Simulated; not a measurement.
**GePtBr6: further runs on a relaxed guess**

Aim: for this structure of GePtBr6, see whether it has a gap, which orbitals make up the states near it and how charge is shared, tighten the relaxation, compute its phonons and get its elastic tensor.

Computed with an electronic-structure code (DFT PBE, scalar-relativistic, plane waves, PAW, unless a step's input says otherwise).

3 further runs of the same task are left out: 1 that didn't finish, 2 set aside as unsound or not needed.

### Step 1. The starting structure

Symmetry: Fm-3m, No. 225, cubic system. The conventional cell has a = 10.483 Å, b = 10.483 Å, c = 10.483 Å, α = 90.00°, β = 90.00°, γ = 90.00°. Ge (site symmetry m-3m) has 6 Br at 2.71 Å as nearest neighbours. Pt (site symmetry m-3m) has 6 Br at 2.53 Å as nearest neighbours. Around Br (site symmetry 4mm) lie 1 Pt at 2.53 Å and 1 Ge at 2.71 Å.

As a file:

```xyz
8
Lattice="0.0000 5.2415 5.2415 5.2415 0.0000 5.2415 5.2415 5.2415 0.0000" Properties=species:S:1:pos:R:3 pbc="T T T"
Ge    0.0000    0.0000    0.0000
Pt    5.2415    5.2415    5.2415
Br    2.7124    5.2415    5.2415
Br    7.7706    5.2415    5.2415
Br    5.2415    2.7124    5.2415
Br    5.2415    7.7706    5.2415
Br    5.2415    5.2415    2.7124
Br    5.2415    5.2415    7.7706
```

The cell was relaxed beforehand at this level, from a database cell with other species swapped in; it is a trial structure. At a tolerance of 0.02 Å it has space group Fm-3m (No. 225); it has 36.00 Å³/atom, an uncorrected energy of -0.19 eV/atom over the elements.

### Step 2. Bands, states and charges

File input.yaml:

```yaml
crystal:
  lattice:
    - [0.0, 5.241518259, 5.241518259]
    - [5.241518259, 0.0, 5.241518259]
    - [5.241518259, 5.241518259, 0.0]
  atoms:
    - { symbol: Ge, position: [0.0, 0.0, 0.0] }
    - { symbol: Pt, position: [0.5, 0.5, 0.5] }
    - { symbol: Br, position: [0.7412541783, 0.2587458217, 0.2587458217] }
    - { symbol: Br, position: [0.2587458217, 0.7412541783, 0.7412541783] }
    - { symbol: Br, position: [0.2587458217, 0.7412541783, 0.2587458217] }
    - { symbol: Br, position: [0.7412541783, 0.2587458217, 0.7412541783] }
    - { symbol: Br, position: [0.2587458217, 0.2587458217, 0.7412541783] }
    - { symbol: Br, position: [0.7412541783, 0.7412541783, 0.2587458217] }
basis:
  ecutwfc: 420
kpoints:
  mp_grid: { grid: [6, 6, 6] }
  band_path:
    path:
      - [[0.0, 0.0, 0.0], [0.5, 0.0, 0.5], [0.625, 0.25, 0.625]]
      - [[0.375, 0.375, 0.75], [0.0, 0.0, 0.0], [0.5, 0.5, 0.5], [0.5, 0.25, 0.75], [0.5, 0.0, 0.5]]
    npoints: 14
hamiltonian:
  xc: pbe
scf:
  occupations: { method: gaussian, width: 0.01 }
  n_extra_bands: 20
output:
  forces: true
  stress: true
  eigenvalues: true
  populations: true
  dos: { projected: true, de: 0.02, nscf_kmesh: { grid: [8, 8, 8] } }
  bader: true
  write_density: true
  write_potential: true
  elf: true
  volumetric_format: npy
```

The run is started by

```sh
$ dft run input.yaml --threads 1 --pin off --max-ram 2048MiB --backend cpu --events-out ev --progress --plain --runs-dir out
```

Standard output:

```text
Warning: RAYON_NUM_THREADS=1 ignored (pool sized by the plan → 1); use --threads N
scf.n_extra_bands = 20 over 37 filled bands (N_el = 74.0): the run solves 57 bands
Engine: dft, x86_64-unknown-linux-gnu
Pseudopotentials: kind: paw
Pseudopotential: Ge, paw, valence charge 14, recommended cutoff 420 eV (normal), Ge.paw
Pseudopotential: Pt, paw, valence charge 18, recommended cutoff 420 eV (normal), Pt.paw
Pseudopotential: Br, paw, valence charge 7, recommended cutoff 420 eV (normal), Br.paw
Functional definition: PBE
  parameter kappa = 0.804
  parameter beta = 0.06672455060314922
  exchange = pbe_x(kappa = kappa, mu = beta*pi^2/3)
  correlation = pbe_c(beta = beta)
Crystal: 8 atoms, lattice volume = 288.006 Å³
Basis set: ecut = 420 eV, 5601 PW (Γ), exchange–correlation on 100×100×100 points (8 copies of the dense FFT grid, shifted against one another)
Bands: 57, of which v1, the nominal top of the filled ones, is band 37 counted from 1 (36 counted from 0)
Symmetry: 48 space group operations
Space group: Fm-3m (ITA 225), of the structure as read, at distance tolerance 6.6e-5 Å
k-points: 16 of 216
Non-local potential: Ge, projectors of the file, l = 0: 2, l = 1: 2, l = 2: 3, l = 3: 1
Non-local potential: Pt, projectors of the file, l = 0: 3, l = 1: 2, l = 2: 2, l = 3: 1
Non-local potential: Br, projectors of the file, l = 0: 2, l = 1: 2, l = 2: 2
PAW form: soft (Blöchl's): semilocal exchange-correlation on the pseudo side does not see the compensation charge
PAW one-centre angular grid: Ge, 590 points (default); XC on 64 Gauss nodes
PAW one-centre angular grid: Pt, 590 points (default); XC on 64 Gauss nodes
PAW one-centre angular grid: Br, 110 points (default); XC on 64 Gauss nodes
Initial density: superposition of atomic densities (neutral atoms: chi_scale 0, normalization atom), corrected by the library's trained network
Initial wavefunctions: pseudopotential atomic-orbital guess
Functional: x = pbe(κ = 0.804, μ = 0.2195149727645171), c = pbe(β = 0.06672455060314922)
SCF iter   1: F=—  HF=-33518.652341 eV  |F-HF|=—  |Δ(HF+E_count)|=         —  Δρ=8.03e-3  dr2=2.46e-1  ethr=1.77e-3  ⟨swp⟩=7.6  Hψ=4541  notcnv=0  defer=65
preconditioner: auto → Resta (q_TF=auto, 2.175 Å⁻¹)  ε∞=2.8  [insulator: Δε(μ)=0.433 eV  Ē_g=12.198 eV  σ=0.010 eV  W_gap=1.00  n_scr=58 (ndim 8)  ℏωp=16.4 eV  f_vac=0.223  D(μ)=0.00/eV (n_scr^D=0)  ε∞_Penn≈2.8  vacuum switching on, ρ_ref=1.1e-2 e/Å³]
SCF iter   2: F=—  HF=-33518.637542 eV  |F-HF|=—  |Δ(HF+E_count)|=   1.48e-2  Δρ=4.93e-3  dr2=1.39e-1  ethr=3.33e-4  ⟨swp⟩=2.3  Hψ=1463  notcnv=0  defer=237
SCF iter   3: F=—  HF=-33518.618528 eV  |F-HF|=—  |Δ(HF+E_count)|=   1.90e-2  Δρ=2.03e-3  dr2=9.53e-3  ethr=1.88e-4  ⟨swp⟩=2.0  Hψ=1052  notcnv=0  defer=239
SCF iter   4: F=—  HF=-33518.616471 eV  |F-HF|=—  |Δ(HF+E_count)|=   2.06e-3  Δρ=5.95e-4  dr2=6.94e-4  ethr=1.29e-5  ⟨swp⟩=2.1  Hψ=1126  notcnv=0  defer=239
SCF iter   5: F=—  HF=-33518.616264 eV  |F-HF|=—  |Δ(HF+E_count)|=   2.07e-4  Δρ=1.03e-4  dr2=2.67e-5  ethr=9.37e-7  ⟨swp⟩=2.4  Hψ=1114  notcnv=0  defer=239
SCF iter   6: F=—  HF=-33518.616188 eV  |F-HF|=—  |Δ(HF+E_count)|=   7.65e-5  Δρ=3.02e-5  dr2=2.29e-6  ethr=3.61e-8  ⟨swp⟩=2.0  Hψ=1145  notcnv=0  defer=239
SCF iter   7: F=—  HF=-33518.616189 eV  |F-HF|=—  |Δ(HF+E_count)|=   8.00e-7  Δρ=8.13e-6  dr2=2.08e-7  ethr=3.10e-9  ⟨swp⟩=2.2  Hψ=1145  notcnv=0  defer=239
SCF iter   8: F=-33518.616189 eV  HF=-33518.616189 eV  |F-HF|=3.38e-9  |Δ(HF+E_count)|=   9.27e-8  Δρ=1.74e-6  dr2=1.03e-8  ethr=1.35e-10  ⟨swp⟩=18.9  Hψ=7816  notcnv=0
SCF 1 converged in 8 iterations: F = -33518.616189 eV  dr2 = 1.03e-8
NSCF: frozen V_eff on 86 k-points
NSCF: frozen V_eff on 29 k-points
WARN: The input density's exchange-correlation potential varies sharply where the density is thin. Do not read a vacuum level from v_tot or v_xc, or from such a field of the output density. On a cell that repeats whose density bears no net charge and no dipole along the vacuum's axis use v_es (v_loc + v_h of the components); under efield.dipole_correction with no amplitude use v_es + v_field, which holds any external_charges[].barrier, or the levels of the report's work_function block, which leave it out; under a non-zero efield.amplitude the vacuum is tilted and has no level; on a cell that repeats and bears such a dipole with no correction it is tilted too, and efield.dipole_correction with no amplitude gives each side of its ramp a level where efield: is served; in a cell that repeats whose density bears a net charge (total_charge, or a fill off its count) it is curved and has none; of a slab under crystal.periodic whose density bears no net charge use v_es, which has a level on each side, short of where the two are joined; of another it falls or rises all the way out and has none; of a slab beside external_charges read slab_vacuum_level instead, which it has where they leave it neutral. The grid or the basis barely resolves most such structure, and the values can differ between equally converged runs; as a rule a tighter scf.convergence.dr2_threshold does not remove it. Where the density itself ripples (under the LDA too) a higher basis.ecutwfc lessens it. The files hold the spikes' plane waves up to the density's cutoff. Files: v_tot and the like, and their columns of v_z.tsv (output.write_potential); v_xc and the like, and their columns of v_comp_z.tsv (output.write_potential_components); where files of the output density stand in their place, no point of their own thin density is over the threshold below, and this is of outcome.potential() and, of a run that writes arrays (npy), the arrays of these names. Measured: with its Gaussian average of σ = 0.25 Å subtracted twice, the exchange-correlation potential is over 0.1 eV at 508 of the grid points where the equally averaged density (valence and model cores) is under 1e-3 e/Å³, and 0.955 eV at the most among them, at an averaged density of 5.6e-4 e/Å³. See output.write_potential in the manual, Limitations
SCF converged after 8 iterations
Free energy (F): -33518.616189 eV
Harris-Foulkes:  -33518.616189 eV  (|F-HF|=3.38e-9)
Internal energy: -33518.616189 eV  (E = F + TS)
E sigma→0 (E₀):  -33518.616189 eV
Fermi energy:    1.684059 eV
--- Per-component energies (eV) ---
  E_band       = -916.785680
  E_kinetic    = 1537.614519
  E_local      = -9067.730448  (includes V_loc(G=0)·N_el)
  E_nonlocal   = 1034.919598
  E_hartree    = 3609.006951
  E_xc         = -1916.254644
  E_vxc        = -978.156600  (∫ρ·V_xc dr)
  E_paw        = -24949.065751  (= ΣΔE_a)
  E_vpaw       = -661.452319  (= ΣTr[D̂ρ^β])
  E_aug_tail   = 0.000544  (compensation charges beyond the density's cutoff)
  E_ewald      = -3767.106958
  E_smearing   = -0.000000  (= −TS)
  E_closure    = -0.000000  (closes the sum)
  Σ components = -33518.616189   (vs F -33518.616189, Δ=0.00e0)
--- Forces (eV/Å), atoms counted from 1 ---
  atom   1  Ge    -0.00000000    -0.00000000     0.00000000
  atom   2  Pt     0.00000000    -0.00000000     0.00000000
  atom   3  Br    -0.00404230     0.00000000    -0.00000000
  atom   4  Br     0.00404230    -0.00000000    -0.00000000
  atom   5  Br    -0.00000000    -0.00404230    -0.00000000
  atom   6  Br    -0.00000000     0.00404230     0.00000000
  atom   7  Br    -0.00000000    -0.00000000    -0.00404230
  atom   8  Br     0.00000000    -0.00000000     0.00404230
  max |Σ_I F_I| component: 7.37e-17 eV/Å
--- Stress (GPa, compression-positive) ---
       -0.046356       0.000000      -0.000000
        0.000000      -0.046356      -0.000000
       -0.000000      -0.000000      -0.046356
  P = ⅓ Tr σ = -0.0464 GPa (-0.464 kbar)
--- Band table (eV; the first three rows and the last of 16) ---
  k-point 0: bands = ["-96.8460", "-51.0532", "-51.0532", "-51.0532", "-23.4325", "-23.4325", "-23.4141", "-23.4141", "-23.4141", "-12.9740", "-12.1874", "-12.1874", "-12.1874", "-12.0461", "-12.0461", "-6.8277", "-2.9343", "-2.9343", "-2.4575", "-2.4575", "-2.4575", "-2.0603", "-2.0603", "-2.0603", "-1.4653", "0.5507", "0.5507", "0.5507", "0.7116", "0.7116", "0.7116", "0.8050", "0.8050", "0.8050", "1.5395", "1.5395", "1.5395", "2.9775", "2.9775", "4.8301", "4.8301", "4.8301", "7.1983", "8.1148", "8.2043", "9.8699", "9.8699", "9.8699", "10.0181", "10.0181", "11.1397", "11.1397", "11.1397", "12.5547", "12.5547", "12.5547", "12.9155"]
  k-point 1: bands = ["-96.8460", "-51.0532", "-51.0532", "-51.0532", "-23.4325", "-23.4325", "-23.4141", "-23.4141", "-23.4141", "-12.9317", "-12.2507", "-12.1840", "-12.1840", "-12.0501", "-12.0501", "-6.7136", "-3.1513", "-3.1513", "-2.9628", "-2.1186", "-2.1186", "-2.0321", "-2.0148", "-2.0148", "-0.9967", "0.3515", "0.3515", "0.4088", "0.7572", "0.8052", "0.8052", "0.8793", "0.8793", "0.9680", "1.4006", "1.4006", "1.4785", "2.5056", "2.5056", "4.5056", "5.4623", "5.4623", "7.4268", "8.2832", "8.4738", "9.7602", "9.9114", "9.9114", "10.1643", "10.1643", "10.9989", "11.1807", "11.1807", "12.3611", "12.3611", "12.5954", "12.8064"]
  k-point 2: bands = ["-96.8460", "-51.0532", "-51.0532", "-51.0532", "-23.4325", "-23.4325", "-23.4141", "-23.4141", "-23.4141", "-12.8133", "-12.4097", "-12.1763", "-12.1763", "-12.0588", "-12.0588", "-6.4515", "-3.6198", "-3.3688", "-3.3688", "-1.9803", "-1.9692", "-1.9692", "-1.5225", "-1.5225", "-0.5845", "0.1217", "0.1217", "0.5030", "0.7835", "0.7835", "0.8819", "0.9111", "0.9111", "1.0899", "1.0899", "1.1165", "1.3234", "2.0129", "2.0129", "3.8763", "6.4630", "6.4630", "8.0040", "8.7189", "8.8922", "9.6184", "9.9089", "9.9089", "10.5081", "10.5361", "10.5361", "11.2389", "11.2389", "11.5360", "11.9266", "11.9266", "12.6432"]
  k-point 15: bands = ["-96.8460", "-51.0532", "-51.0532", "-51.0532", "-23.4326", "-23.4325", "-23.4141", "-23.4141", "-23.4141", "-12.6537", "-12.4932", "-12.2020", "-12.1978", "-12.1381", "-12.0503", "-6.4095", "-3.5445", "-3.0612", "-2.3954", "-2.2506", "-2.1563", "-1.9847", "-1.8619", "-1.8493", "-0.9203", "-0.1524", "0.0518", "0.1714", "0.3548", "0.3623", "0.5283", "0.7727", "0.9241", "1.0118", "1.2834", "1.3609", "1.3671", "2.2083", "3.8206", "5.4367", "5.4476", "5.6298", "8.0916", "9.2941", "9.3353", "9.5340", "10.0640", "10.1119", "10.2856", "10.5028", "10.9383", "10.9955", "11.0146", "11.3952", "11.7507", "11.8701", "12.0464"]
--- Löwdin populations: 8 sites ---
  site symbol       q [e]
     0     Ge     13.6081
     1     Pt     17.3337
     2     Br      7.1241
     3     Br      7.1241
     4     Br      7.1241
     5     Br      7.1241
     6     Br      7.1241
     7     Br      7.1241
  spilling = 0.004236 (of n_electrons = 74.000000)
--- Bader charges: 8 sites ---
  site symbol  charge [e]  shift [e]
     0     Ge      1.0377     0.0001
     1     Pt      0.5515     0.0068
     2     Br     -0.2649     0.0011
     3     Br     -0.2649     0.0011
     4     Br     -0.2649     0.0011
     5     Br     -0.2649     0.0011
     6     Br     -0.2649     0.0011
     7     Br     -0.2649     0.0011
  estimated error of the sums over rays = 3.1e-4 e
```

Wall time 2.6 min (1 thread of Intel Xeon Platinum 8259CL at 2.50GHz (Skylake/Cascade Lake), shared host); peak memory 1 GiB.

Site by site:

```csv
atom,Löwdin electrons,Bader charge (e),Bader volume (Å³)
Ge1,13.61,+1.04,16.9
Pt2,17.33,+0.55,17.6
Br3,7.12,-0.26,35.5
Br4,7.12,-0.26,35.5
Br5,7.12,-0.26,35.5
Br6,7.12,-0.26,35.5
Br7,7.12,-0.26,35.5
Br8,7.12,-0.26,35.5
```

The Löwdin counts miss 0.31 of the 74 electrons, which the atomic orbitals do not span, so they are no charges.

bands.tsv at the labelled points (eV, zero at the valence-band top; the bands nearest the gap):

```
point  band 34  band 35  band 36  band 37  band 38  band 39  band 40  band 41
    Γ    -0.73     0.00     0.00     0.00     1.44     1.44     3.29     3.29
    X    -0.76    -0.18    -0.18    -0.01     1.43     2.43     3.79     3.79
    U    -0.57    -0.23    -0.22    -0.21     0.75     1.91     3.40     4.08
    K    -0.57    -0.23    -0.22    -0.21     0.75     1.91     3.40     4.08
    Γ    -0.73     0.00     0.00     0.00     1.44     1.44     3.29     3.29
    L    -0.47    -0.47    -0.39    -0.35     0.33     0.33     2.00     5.43
    W    -0.45    -0.30    -0.30    -0.18     0.37     2.26     3.91     4.01
    X    -0.76    -0.18    -0.18    -0.01     1.43     2.43     3.79     3.79
```

Highest filled and lowest empty level along the path:

```
distance (1/Å)  highest filled (eV)  lowest empty (eV)
          0.00                 0.00               1.44
          0.17                 0.00               0.61
          0.34                 0.00               0.79
          0.51                -0.01               1.43
          0.63                -0.01               1.41
          0.69                -0.04               1.25
          0.75                -0.11               1.00
          0.81                -0.21               0.75
          0.95                -0.27               0.35
          1.13                -0.16               0.33
          1.31                -0.03               0.98
          1.48                 0.00               1.41
          1.63                -0.07               0.92
          1.78                -0.20               0.50
          1.93                -0.34               0.34
          2.06                -0.35               0.35
          2.18                -0.27               0.38
          2.30                -0.20               0.37
          2.41                -0.18               0.38
          2.50                -0.16               0.71
          2.58                -0.06               1.16
          2.67                -0.01               1.42
```

States per cell in windows of 1 eV, from dos.tsv and pdos.tsv (zero at the valence-band top):

```
from  to  total  Ge 4p  Pt 5d  Br 4p
  -8  -7   1.48   0.00   0.05   0.43
  -7  -6   0.00   0.00   0.00   0.00
  -6  -5   1.71   0.19   0.16   1.03
  -5  -4   4.25   0.33   1.60   2.02
  -4  -3   9.16   0.37   4.02   4.59
  -3  -2   2.88   0.07   0.19   2.21
  -2  -1   8.54   0.32   0.83   7.14
  -1   0  15.44   0.10   1.55  13.59
   0   1   2.42   0.34   0.64   1.21
   1   2   1.42   0.14   0.37   0.72
   2   3   0.96   0.36   0.06   0.24
   3   4   1.82   0.89   0.05   0.44
   4   5   2.47   1.25   0.11   0.77
   5   6   1.02   0.46   0.06   0.35
```

A further 31 or so states lie below the table's range.

Axes a, b and c in the maps are those of this run's conventional cell (a, b, c = 10.483, 10.483, 10.483 Å).

Density in a lattice plane of the grid's cell (edges 10.48 and 10.48 Å, at 0.000 of the third edge), which holds Ge and Pt and Br.

Values in e/Å³, 12 rows by 12 columns:
```
 0.60  0.18  0.22  0.85  0.34  0.34  1.47  0.34  0.34  0.85  0.22  0.18
 0.63  0.22  0.03  0.04  0.04  0.34  0.99  0.34  0.04  0.04  0.04  0.22
 0.13  0.85  0.04  0.01  0.04  0.85  0.13  0.85  0.04  0.01  0.04  0.85
 0.99  0.34  0.04  0.04  0.03  0.22  0.63  0.22  0.04  0.04  0.04  0.34
 1.47  0.34  0.34  0.85  0.22  0.18  0.60  0.18  0.22  0.85  0.34  0.34
11.91  1.47  0.99  0.13  0.63  0.60 56.34  0.60  0.63  0.13  0.99  1.47
 1.47  0.34  0.34  0.85  0.22  0.18  0.60  0.18  0.22  0.85  0.34  0.34
 0.99  0.34  0.04  0.04  0.04  0.22  0.63  0.22  0.03  0.04  0.04  0.34
 0.13  0.85  0.04  0.01  0.04  0.85  0.13  0.85  0.04  0.01  0.04  0.85
 0.63  0.22  0.04  0.04  0.04  0.34  0.99  0.34  0.04  0.04  0.03  0.22
 0.60  0.18  0.22  0.85  0.34  0.34  1.47  0.34  0.34  0.85  0.22  0.18
56.34  0.60  0.63  0.13  0.99  1.47 11.91  1.47  0.99  0.13  0.63  0.60
```
Columns run along the first of these edges and rows up along the second, over one cell in 12 and 12 even steps from the bottom left corner. Atoms in the plane (fractional): Ge at (0.00, 0.00), Ge at (0.50, 0.50), Pt at (0.00, 0.50), Pt at (0.50, 0.00), Br at (0.26, 0.00), Br at (0.76, 0.50), Br at (0.24, 0.50), Br at (0.74, 0.00), Br at (0.00, 0.26), Br at (0.50, 0.76), Br at (0.00, 0.74), Br at (0.50, 0.24).

ELF in the same plane.

Values, 12 rows by 12 columns:
```
0.39 0.29 0.58 0.91 0.65 0.23 0.26 0.23 0.65 0.91 0.58 0.29
0.73 0.58 0.03 0.29 0.03 0.65 0.77 0.65 0.04 0.29 0.03 0.58
0.02 0.91 0.29 0.00 0.29 0.91 0.02 0.91 0.29 0.00 0.29 0.91
0.77 0.65 0.03 0.29 0.03 0.58 0.73 0.58 0.03 0.29 0.04 0.65
0.26 0.23 0.65 0.91 0.58 0.29 0.39 0.29 0.58 0.91 0.65 0.23
0.66 0.26 0.77 0.02 0.73 0.39 0.43 0.39 0.73 0.02 0.77 0.26
0.26 0.23 0.65 0.91 0.58 0.29 0.39 0.29 0.58 0.91 0.65 0.23
0.77 0.65 0.04 0.29 0.03 0.58 0.73 0.58 0.03 0.29 0.03 0.65
0.02 0.91 0.29 0.00 0.29 0.91 0.02 0.91 0.29 0.00 0.29 0.91
0.73 0.58 0.03 0.29 0.04 0.65 0.77 0.65 0.03 0.29 0.03 0.58
0.39 0.29 0.58 0.91 0.65 0.23 0.26 0.23 0.65 0.91 0.58 0.29
0.43 0.39 0.73 0.02 0.77 0.26 0.66 0.26 0.77 0.02 0.73 0.39
```
Columns run along the first of these edges and rows up along the second, over one cell in 12 and 12 even steps from the bottom left corner. Atoms in the plane (fractional): Ge at (0.00, 0.00), Ge at (0.50, 0.50), Pt at (0.00, 0.50), Pt at (0.50, 0.00), Br at (0.26, 0.00), Br at (0.76, 0.50), Br at (0.24, 0.50), Br at (0.74, 0.00), Br at (0.00, 0.26), Br at (0.50, 0.76), Br at (0.00, 0.74), Br at (0.50, 0.24).

Both are smooth fields of the valence electrons: close to the nuclei they are not physical.

Outside the cores ELF peaks at 0.92 beside Br, off the lines to its neighbours, 0.8 Å from Br.

(Part 1 of 3 ends here.)
